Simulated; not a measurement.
# TiAl: biaxial against axial strain, part 2 of 2

Aim: for TiAl, map the energy over biaxial and axial strain.

DFT PBEsol, scalar-relativistic, plane waves, PAW.

## 16. At p = -0.015, q = 0.030

input.yaml reads:

```yaml
crystal:
  lattice:
    - [2.7947405, 0.0, 0.0]
    - [0.0, 2.7947405, 0.0]
    - [0.0, 0.0, 4.180873]
  atoms:
    - { symbol: Ti, position: [0.0, 0.0, 0.0] }
    - { symbol: Al, position: [0.5, 0.5, 0.5] }
basis:
  ecutwfc: 420
kpoints:
  mp_grid: { grid: [16, 16, 12] }
hamiltonian:
  xc: pbesol
scf:
  occupations: { method: gaussian, width: 0.15 }
output:
  forces: true
  stress: true
  eigenvalues: true
```

Started as:

```
$ dft run input.yaml --threads 1 --pin off --max-ram 2560MiB --backend cpu --events-out ev --progress --plain --runs-dir out
```

What it wrote, cut to the lines that bear on the results:

```text
[...]
SCF converged after 6 iterations
Free energy (F): -2999.255382 eV
[...]
E sigma→0 (E₀):  -2999.244561 eV
Entropy (-TS):   -0.021643 eV (-10.821 meV/atom)
Fermi energy:    10.799175 eV
[...]
--- Forces (eV/Å), atoms counted from 1 ---
  atom   1  Ti    -0.00000000     0.00000000     0.00000000
  atom   2  Al     0.00000000    -0.00000000    -0.00000000
[...]
--- Stress (GPa, compression-positive) ---
       -2.763840       0.000000       0.000000
        0.000000      -2.763840       0.000000
        0.000000       0.000000      -6.036272
  P = ⅓ Tr σ = -3.8547 GPa (-38.547 kbar)
--- Band table (eV; the first three rows and the last of 315) ---
  k-point 0: bands = ["-45.5688", "-22.0677", "-21.6067", "-21.6067", "1.7708", "8.8294", "9.9614", "10.0690", "13.0341", "13.0341", "14.1863", "16.5073"]
[...]
```

Wall time 4 s (1 thread of Intel Xeon Platinum 8488C (Sapphire Rapids), shared host); peak memory 0.46 GiB.

## 17. p = 0.000, q = -0.015

input.yaml: that of step 16 with these lines changed.

```diff
@@ -2,5 +2,5 @@
   lattice:
-    - [2.7947405, 0.0, 0.0]
-    - [0.0, 2.7947405, 0.0]
-    - [0.0, 0.0, 4.180873]
+    - [2.8373, 0.0, 0.0]
+    - [0.0, 2.8373, 0.0]
+    - [0.0, 0.0, 3.9982135]
   atoms:
```

Started as:

```
$ dft run input.yaml --threads 1 --pin off --max-ram 2560MiB --backend cpu --events-out ev --progress --plain --runs-dir out
```

What it wrote, cut to the lines that bear on the results:

```text
[...]
SCF converged after 6 iterations
Free energy (F): -2999.269062 eV
[...]
E sigma→0 (E₀):  -2999.258821 eV
Entropy (-TS):   -0.020482 eV (-10.241 meV/atom)
Fermi energy:    10.992944 eV
[...]
--- Forces (eV/Å), atoms counted from 1 ---
  atom   1  Ti    -0.00000000     0.00000000     0.00000000
  atom   2  Al     0.00000000    -0.00000000     0.00000000
[...]
--- Stress (GPa, compression-positive) ---
       -2.963609       0.000000       0.000000
        0.000000      -2.963609       0.000000
        0.000000       0.000000      -1.011034
  P = ⅓ Tr σ = -2.3128 GPa (-23.128 kbar)
--- Band table (eV; the first three rows and the last of 315) ---
  k-point 0: bands = ["-45.3659", "-21.8661", "-21.4442", "-21.4442", "1.9451", "9.1486", "10.1367", "10.8807", "13.1237", "13.1237", "14.2288", "17.4761"]
[...]
```

Wall time 3.9 s (1 thread of Intel Xeon Platinum 8488C (Sapphire Rapids), shared host); peak memory 0.46 GiB.

## 18. Point p = 0.000, q = 0.015

input.yaml: that of step 17 with these lines changed.

```diff
@@ -4,3 +4,3 @@
     - [0.0, 2.8373, 0.0]
-    - [0.0, 0.0, 3.9982135]
+    - [0.0, 0.0, 4.1199865]
   atoms:
```

Started as:

```
$ dft run input.yaml --threads 1 --pin off --max-ram 2560MiB --backend cpu --events-out ev --progress --plain --runs-dir out
```

What it wrote, cut to the lines that bear on the results:

```text
[...]
SCF converged after 6 iterations
Free energy (F): -2999.248159 eV
[...]
E sigma→0 (E₀):  -2999.237620 eV
Entropy (-TS):   -0.021078 eV (-10.539 meV/atom)
Fermi energy:    10.597066 eV
[...]
--- Forces (eV/Å), atoms counted from 1 ---
  atom   1  Ti    -0.00000000     0.00000000     0.00000000
  atom   2  Al     0.00000000     0.00000000     0.00000000
[...]
--- Stress (GPa, compression-positive) ---
       -5.266963       0.000000       0.000000
        0.000000      -5.266963       0.000000
        0.000000       0.000000      -5.784678
  P = ⅓ Tr σ = -5.4395 GPa (-54.395 kbar)
--- Band table (eV; the first three rows and the last of 315) ---
  k-point 0: bands = ["-45.8173", "-22.3136", "-21.8880", "-21.8880", "1.6685", "8.7383", "9.7860", "10.1480", "12.7191", "12.7191", "13.8170", "16.5223"]
[...]
```

Run time: 5.4 s. Hardware: 1 thread of Intel Xeon Platinum 8488C (Sapphire Rapids), shared host; peak memory 0.46 GiB.

## 19. p = 0.015, q = -0.030

input.yaml: that of step 18 with these lines changed.

```diff
@@ -2,5 +2,5 @@
   lattice:
-    - [2.8373, 0.0, 0.0]
-    - [0.0, 2.8373, 0.0]
-    - [0.0, 0.0, 4.1199865]
+    - [2.8798595, 0.0, 0.0]
+    - [0.0, 2.8798595, 0.0]
+    - [0.0, 0.0, 3.937327]
   atoms:
```

Started as:

```
$ dft run input.yaml --threads 1 --pin off --max-ram 2560MiB --backend cpu --events-out ev --progress --plain --runs-dir out
```

What it wrote, cut to the lines that bear on the results:

```text
[...]
SCF converged after 6 iterations
Free energy (F): -2999.248086 eV
[...]
E sigma→0 (E₀):  -2999.237691 eV
Entropy (-TS):   -0.020789 eV (-10.394 meV/atom)
Fermi energy:    10.829548 eV
[...]
--- Forces (eV/Å), atoms counted from 1 ---
  atom   1  Ti    -0.00000000     0.00000000     0.00000000
  atom   2  Al     0.00000000    -0.00000000    -0.00000000
[...]
--- Stress (GPa, compression-positive) ---
       -5.182933       0.000000       0.000000
        0.000000      -5.182933       0.000000
        0.000000       0.000000      -1.426063
  P = ⅓ Tr σ = -3.9306 GPa (-39.306 kbar)
--- Band table (eV; the first three rows and the last of 315) ---
  k-point 0: bands = ["-45.5778", "-22.0702", "-21.6882", "-21.6882", "1.8433", "9.0740", "9.9737", "11.0022", "12.8547", "12.8547", "13.8930", "17.5103"]
[...]
```

It took 3.7 s on 1 thread of Intel Xeon Platinum 8488C (Sapphire Rapids), shared host; peak memory 0.46 GiB.

## 20. Point p = 0.015, q = 0.000

input.yaml: that of step 19 with these lines changed.

```diff
@@ -4,3 +4,3 @@
     - [0.0, 2.8798595, 0.0]
-    - [0.0, 0.0, 3.937327]
+    - [0.0, 0.0, 4.0591]
   atoms:
```

Started as:

```
$ dft run input.yaml --threads 1 --pin off --max-ram 2560MiB --backend cpu --events-out ev --progress --plain --runs-dir out
```

What it wrote, cut to the lines that bear on the results:

```text
[...]
SCF converged after 6 iterations
Free energy (F): -2999.225958 eV
[...]
E sigma→0 (E₀):  -2999.215380 eV
Entropy (-TS):   -0.021157 eV (-10.578 meV/atom)
Fermi energy:    10.418708 eV
[...]
--- Forces (eV/Å), atoms counted from 1 ---
  atom   1  Ti    -0.00000000     0.00000000     0.00000000
  atom   2  Al     0.00000000    -0.00000000    -0.00000000
[...]
--- Stress (GPa, compression-positive) ---
       -7.509695       0.000000       0.000000
        0.000000      -7.509695       0.000000
        0.000000       0.000000      -5.594916
  P = ⅓ Tr σ = -6.8714 GPa (-68.714 kbar)
--- Band table (eV; the first three rows and the last of 315) ---
  k-point 0: bands = ["-46.0439", "-22.5345", "-22.1448", "-22.1448", "1.5695", "8.6606", "9.6208", "10.2464", "12.4338", "12.4338", "13.4737", "16.5470"]
[...]
```

Run time: 3.9 s. Hardware: 1 thread of Intel Xeon Platinum 8488C (Sapphire Rapids), shared host; peak memory 0.46 GiB.

## 21. p = 0.015, q = 0.030

input.yaml: that of step 20 with these lines changed.

```diff
@@ -4,3 +4,3 @@
     - [0.0, 2.8798595, 0.0]
-    - [0.0, 0.0, 4.0591]
+    - [0.0, 0.0, 4.180873]
   atoms:
@@ -20 +20,5 @@
   eigenvalues: true
+  write_density: true
+  write_potential: true
+  elf: true
+  volumetric_format: npy
```

Started as:

```
$ dft run input.yaml --threads 1 --pin off --max-ram 2560MiB --backend cpu --events-out ev --progress --plain --runs-dir out
```

What it wrote, cut to the lines that bear on the results:

```text
[...]
SCF converged after 6 iterations
Free energy (F): -2999.177503 eV
[...]
E sigma→0 (E₀):  -2999.166615 eV
Entropy (-TS):   -0.021777 eV (-10.888 meV/atom)
Fermi energy:    10.042706 eV
[...]
--- Forces (eV/Å), atoms counted from 1 ---
  atom   1  Ti    -0.00000000     0.00000000     0.00000000
  atom   2  Al     0.00000000    -0.00000000     0.00000000
[...]
--- Stress (GPa, compression-positive) ---
       -9.273462       0.000000       0.000000
        0.000000      -9.273462       0.000000
        0.000000       0.000000      -9.728392
  P = ⅓ Tr σ = -9.4251 GPa (-94.251 kbar)
--- Band table (eV; the first three rows and the last of 315) ---
  k-point 0: bands = ["-46.4725", "-22.9606", "-22.5660", "-22.5660", "1.3115", "8.2635", "9.2854", "9.5564", "12.0485", "12.0485", "13.0824", "15.6379"]
[...]
```

Wall time 5.3 s (1 thread of Intel Xeon Platinum 8488C (Sapphire Rapids), shared host); peak memory 0.47 GiB.

Density in a lattice plane of the grid's cell (edges 2.88 and 4.18 Å, at 0.000 of the third edge), which holds Ti.

Ten even steps from ' ' (0.12 e/Å³) to '@' (10.20 e/Å³):
```
@@%%**--..              ..--**%%
****==::                  ::==**
--::..                      ..::
                                
                                
                                
                                
                                
                                
                                
                                
                                
                                
                                
                                
                                
--::..                      ..::
****==::                  ::==**
@@%%**--..              ..--**%%
@@@@##==..              ..==##@@
```
Columns run along the first of these edges and rows up along the second, over one cell in 16 and 20 even steps from the bottom left corner. Atoms in the plane (fractional): Ti at (0.00, 0.00).

ELF in the same plane.

Ten even steps from '0' (0.00) to '9' (0.68):
```
1379843444348973
7898633454336898
9975323565323579
5432124676421234
1111246787642111
1112467898764211
2234678999876432
3445789999987544
4456789999987654
4556789999987655
4456789999987654
3445789999987544
2234678999876432
1112467898764211
1111246787642111
5432124676421234
9975323565323579
7898633454336898
1379843444348973
0069853343358960
```
Columns run along the first of these edges and rows up along the second, over one cell in 16 and 20 even steps from the bottom left corner. Atoms in the plane (fractional): Ti at (0.00, 0.00).

Both are smooth fields of the valence electrons: close to the nuclei they are not physical.

The highest ELF values outside the cores: 0.76 beside Al, off the lines to its neighbours, 1.1 Å from Al; 0.68 on the Al–Al line, 1.4 Å from Al.

## 22. Point p = 0.030, q = -0.015

input.yaml reads:

```yaml
crystal:
  lattice:
    - [2.922419, 0.0, 0.0]
    - [0.0, 2.922419, 0.0]
    - [0.0, 0.0, 3.9982135]
  atoms:
    - { symbol: Ti, position: [0.0, 0.0, 0.0] }
    - { symbol: Al, position: [0.5, 0.5, 0.5] }
basis:
  ecutwfc: 420
kpoints:
  mp_grid: { grid: [16, 16, 12] }
hamiltonian:
  xc: pbesol
scf:
  occupations: { method: gaussian, width: 0.15 }
output:
  forces: true
  stress: true
  eigenvalues: true
```

Started as:

```
$ dft run input.yaml --threads 1 --pin off --max-ram 2560MiB --backend cpu --events-out ev --progress --plain --runs-dir out
```

What it wrote, cut to the lines that bear on the results:

```text
Warning: RAYON_NUM_THREADS=1 ignored (pool sized by the plan → 1); use --threads N
[...]
[... 4 set-up lines as earlier in the session ...]
[...]
Crystal: 2 atoms, lattice volume = 34.147 Å³
[...]
  atom   1  Ti    -0.00000000    -0.00000000     0.00000000
  atom   2  Al     0.00000000     0.00000000     0.00000000
[...]
--- Stress (GPa, compression-positive) ---
       -9.411325       0.000000       0.000000
        0.000000      -9.411325       0.000000
        0.000000       0.000000      -5.724453
  P = ⅓ Tr σ = -8.1824 GPa (-81.824 kbar)
--- Band table (eV; the first three rows and the last of 315) ---
  k-point 0: bands = ["-46.2477", "-22.7302", "-22.3767", "-22.3767", "1.4742", "8.5953", "9.4661", "10.3642", "12.1784", "12.1784", "13.1559", "16.5823"]
[...]
```

It took 5.4 s on 1 thread of Intel Xeon Platinum 8488C (Sapphire Rapids), shared host; peak memory 0.47 GiB.

## 23. Point p = 0.030, q = 0.015

input.yaml: that of step 22 with these lines changed.

```diff
@@ -4,3 +4,3 @@
     - [0.0, 2.922419, 0.0]
-    - [0.0, 0.0, 3.9982135]
+    - [0.0, 0.0, 4.1199865]
   atoms:
```

Started as:

```
$ dft run input.yaml --threads 1 --pin off --max-ram 2560MiB --backend cpu --events-out ev --progress --plain --runs-dir out
```

What it wrote, cut to the lines that bear on the results:

```text
Warning: RAYON_NUM_THREADS=1 ignored (pool sized by the plan → 1); use --threads N
[...]
[... 4 set-up lines as earlier in the session ...]
[...]
Crystal: 2 atoms, lattice volume = 35.187 Å³
[...]
  atom   1  Ti    -0.00000000     0.00000000     0.00000000
  atom   2  Al     0.00000000     0.00000000     0.00000000
[...]
--- Stress (GPa, compression-positive) ---
      -11.203782       0.000000       0.000000
        0.000000     -11.203782       0.000000
        0.000000       0.000000      -9.357184
  P = ⅓ Tr σ = -10.5882 GPa (-105.882 kbar)
--- Band table (eV; the first three rows and the last of 315) ---
  k-point 0: bands = ["-46.6896", "-23.1714", "-22.8095", "-22.8095", "1.2188", "8.1959", "9.1286", "9.6520", "11.7784", "11.7784", "12.7578", "15.6622"]
[...]
```

It took 4.5 s on 1 thread of Intel Xeon Platinum 8488C (Sapphire Rapids), shared host; peak memory 0.47 GiB.

## 24. Point p = -0.015, q = -0.015

input.yaml: that of step 23 with these lines changed.

```diff
@@ -2,5 +2,5 @@
   lattice:
-    - [2.922419, 0.0, 0.0]
-    - [0.0, 2.922419, 0.0]
-    - [0.0, 0.0, 4.1199865]
+    - [2.7947405, 0.0, 0.0]
+    - [0.0, 2.7947405, 0.0]
+    - [0.0, 0.0, 3.9982135]
   atoms:
```

Started as:

```
$ dft run input.yaml --threads 1 --pin off --max-ram 2560MiB --backend cpu --events-out ev --progress --plain --runs-dir out
```

What it wrote, cut to the lines that bear on the results:

```text
Warning: RAYON_NUM_THREADS=1 ignored (pool sized by the plan → 1); use --threads N
[...]
[... 4 set-up lines as earlier in the session ...]
[...]
Crystal: 2 atoms, lattice volume = 31.228 Å³
[...]
  atom   1  Ti    -0.00000000     0.00000000     0.00000000
  atom   2  Al     0.00000000    -0.00000000    -0.00000000
[...]
--- Stress (GPa, compression-positive) ---
        1.016601       0.000000       0.000000
        0.000000       1.016601       0.000000
        0.000000       0.000000       1.779455
  P = ⅓ Tr σ = 1.2709 GPa (12.709 kbar)
--- Band table (eV; the first three rows and the last of 315) ---
  k-point 0: bands = ["-44.8971", "-21.4052", "-20.9444", "-20.9444", "2.1972", "9.4471", "10.4917", "11.1599", "13.6326", "13.6326", "14.8049", "17.9446"]
[...]
```

It took 3.9 s on 1 thread of Intel Xeon Platinum 8488C (Sapphire Rapids), shared host; peak memory 0.46 GiB.

## 25. p = -0.015, q = 0.015

input.yaml: that of step 24 with these lines changed.

```diff
@@ -4,3 +4,3 @@
     - [0.0, 2.7947405, 0.0]
-    - [0.0, 0.0, 3.9982135]
+    - [0.0, 0.0, 4.1199865]
   atoms:
```

Started as:

```
$ dft run input.yaml --threads 1 --pin off --max-ram 2560MiB --backend cpu --events-out ev --progress --plain --runs-dir out
```

What it wrote, cut to the lines that bear on the results:

```text
[...]
SCF converged after 6 iterations
Free energy (F): -2999.269678 eV
[...]
E sigma→0 (E₀):  -2999.259207 eV
Entropy (-TS):   -0.020941 eV (-10.470 meV/atom)
Fermi energy:    10.986647 eV
[...]
--- Forces (eV/Å), atoms counted from 1 ---
  atom   1  Ti     0.00000000     0.00000000     0.00000000
  atom   2  Al     0.00000000    -0.00000000     0.00000000
[...]
--- Stress (GPa, compression-positive) ---
       -1.626175       0.000000       0.000000
        0.000000      -1.626175       0.000000
        0.000000       0.000000      -3.565231
  P = ⅓ Tr σ = -2.2725 GPa (-22.725 kbar)
--- Band table (eV; the first three rows and the last of 315) ---
  k-point 0: bands = ["-45.3534", "-21.8556", "-21.3939", "-21.3939", "1.9087", "9.0316", "10.1342", "10.4162", "13.2256", "13.2256", "14.3861", "16.9723"]
[...]
```

It took 5.1 s on 1 thread of Intel Xeon Platinum 8488C (Sapphire Rapids), shared host; peak memory 0.46 GiB.

## 26. Point p = 0.015, q = -0.015

input.yaml: that of step 25 with these lines changed.

```diff
@@ -2,5 +2,5 @@
   lattice:
-    - [2.7947405, 0.0, 0.0]
-    - [0.0, 2.7947405, 0.0]
-    - [0.0, 0.0, 4.1199865]
+    - [2.8798595, 0.0, 0.0]
+    - [0.0, 2.8798595, 0.0]
+    - [0.0, 0.0, 3.9982135]
   atoms:
```

Started as:

```
$ dft run input.yaml --threads 1 --pin off --max-ram 2560MiB --backend cpu --events-out ev --progress --plain --runs-dir out
```

What it wrote, cut to the lines that bear on the results:

```text
[...]
SCF converged after 6 iterations
Free energy (F): -2999.240288 eV
[...]
E sigma→0 (E₀):  -2999.229758 eV
Entropy (-TS):   -0.021060 eV (-10.530 meV/atom)
Fermi energy:    10.619823 eV
[...]
--- Forces (eV/Å), atoms counted from 1 ---
  atom   1  Ti    -0.00000000     0.00000000     0.00000000
  atom   2  Al     0.00000000    -0.00000000    -0.00000000
[...]
--- Stress (GPa, compression-positive) ---
       -6.421496       0.000000       0.000000
        0.000000      -6.421496       0.000000
        0.000000       0.000000      -3.507469
  P = ⅓ Tr σ = -5.4502 GPa (-54.502 kbar)
--- Band table (eV; the first three rows and the last of 315) ---
  k-point 0: bands = ["-45.8155", "-22.3072", "-21.9209", "-21.9209", "1.7042", "8.8653", "9.7952", "10.6157", "12.6397", "12.6397", "13.6799", "17.0221"]
[...]
```

It took 3.7 s on 1 thread of Intel Xeon Platinum 8488C (Sapphire Rapids), shared host; peak memory 0.46 GiB.

## 27. Point p = 0.015, q = 0.015

input.yaml: that of step 26 with these lines changed.

```diff
@@ -4,3 +4,3 @@
     - [0.0, 2.8798595, 0.0]
-    - [0.0, 0.0, 3.9982135]
+    - [0.0, 0.0, 4.1199865]
   atoms:
```

Started as:

```
$ dft run input.yaml --threads 1 --pin off --max-ram 2560MiB --backend cpu --events-out ev --progress --plain --runs-dir out
```

What it wrote, cut to the lines that bear on the results:

```text
[...]
SCF converged after 6 iterations
Free energy (F): -2999.204995 eV
[...]
E sigma→0 (E₀):  -2999.194299 eV
Entropy (-TS):   -0.021393 eV (-10.696 meV/atom)
Fermi energy:    10.226879 eV
[...]
--- Forces (eV/Å), atoms counted from 1 ---
  atom   1  Ti    -0.00000000     0.00000000     0.00000000
  atom   2  Al     0.00000000     0.00000000     0.00000000
[...]
--- Stress (GPa, compression-positive) ---
       -8.447369       0.000000       0.000000
        0.000000      -8.447369       0.000000
        0.000000       0.000000      -7.700139
  P = ⅓ Tr σ = -8.1983 GPa (-81.983 kbar)
--- Band table (eV; the first three rows and the last of 315) ---
  k-point 0: bands = ["-46.2623", "-22.7517", "-22.3593", "-22.3593", "1.4386", "8.4603", "9.4512", "9.8936", "12.2373", "12.2373", "13.2749", "16.0857"]
[...]
```

Run time: 4 s. Hardware: 1 thread of Intel Xeon Platinum 8488C (Sapphire Rapids), shared host; peak memory 0.47 GiB.

## 28. Results of the scan

Energy above the undisturbed cell in meV/atom; points alike by symmetry are filled in, and a dash was not computed:

```csv
p \ q,-0.030,-0.015,0.000,0.015,0.030
-0.030,12.4,3.1,-1.9,-2.5,0.8
-0.015,-1.8,-6.5,-7.1,-3.7,3.4
0.000,-3.1,-3.4,0.0,7.1,17.6
0.015,7.1,11.0,18.2,28.6,42.4
0.030,27.7,35.5,46.3,60.0,76.6
```

Pressure in GPa:

```
 p \ q  -0.030  -0.015  0.000  0.015  0.030
-0.030     7.6     5.3    3.3    1.3   -0.4
-0.015     3.2     1.3   -0.6   -2.3   -3.9
 0.000    -0.6    -2.3   -3.9   -5.4   -6.8
 0.015    -3.9    -5.5   -6.9   -8.2   -9.4
 0.030    -6.8    -8.2   -9.4  -10.6  -11.7
```

## 29. Summary of results

What follows sums up all 2 parts.

| quantity | value |
| --- | --- |
| highest point | 76.6 meV/atom at (p, q) = (0.030, 0.030) |
| lowest point away from the origin | -7.1 meV/atom at (-0.015, 0.000) |

Of the points run, the lowest is (-0.015, 0.000), 7.1 meV/atom below the undisturbed cell, which was taken as given and not relaxed at this level. At |p| = |q| = 0.030, points where p and q have the same sign cost 44.5 meV/atom on average, those of opposite sign 14.3: stretching in the plane is cheaper with a contraction along z.
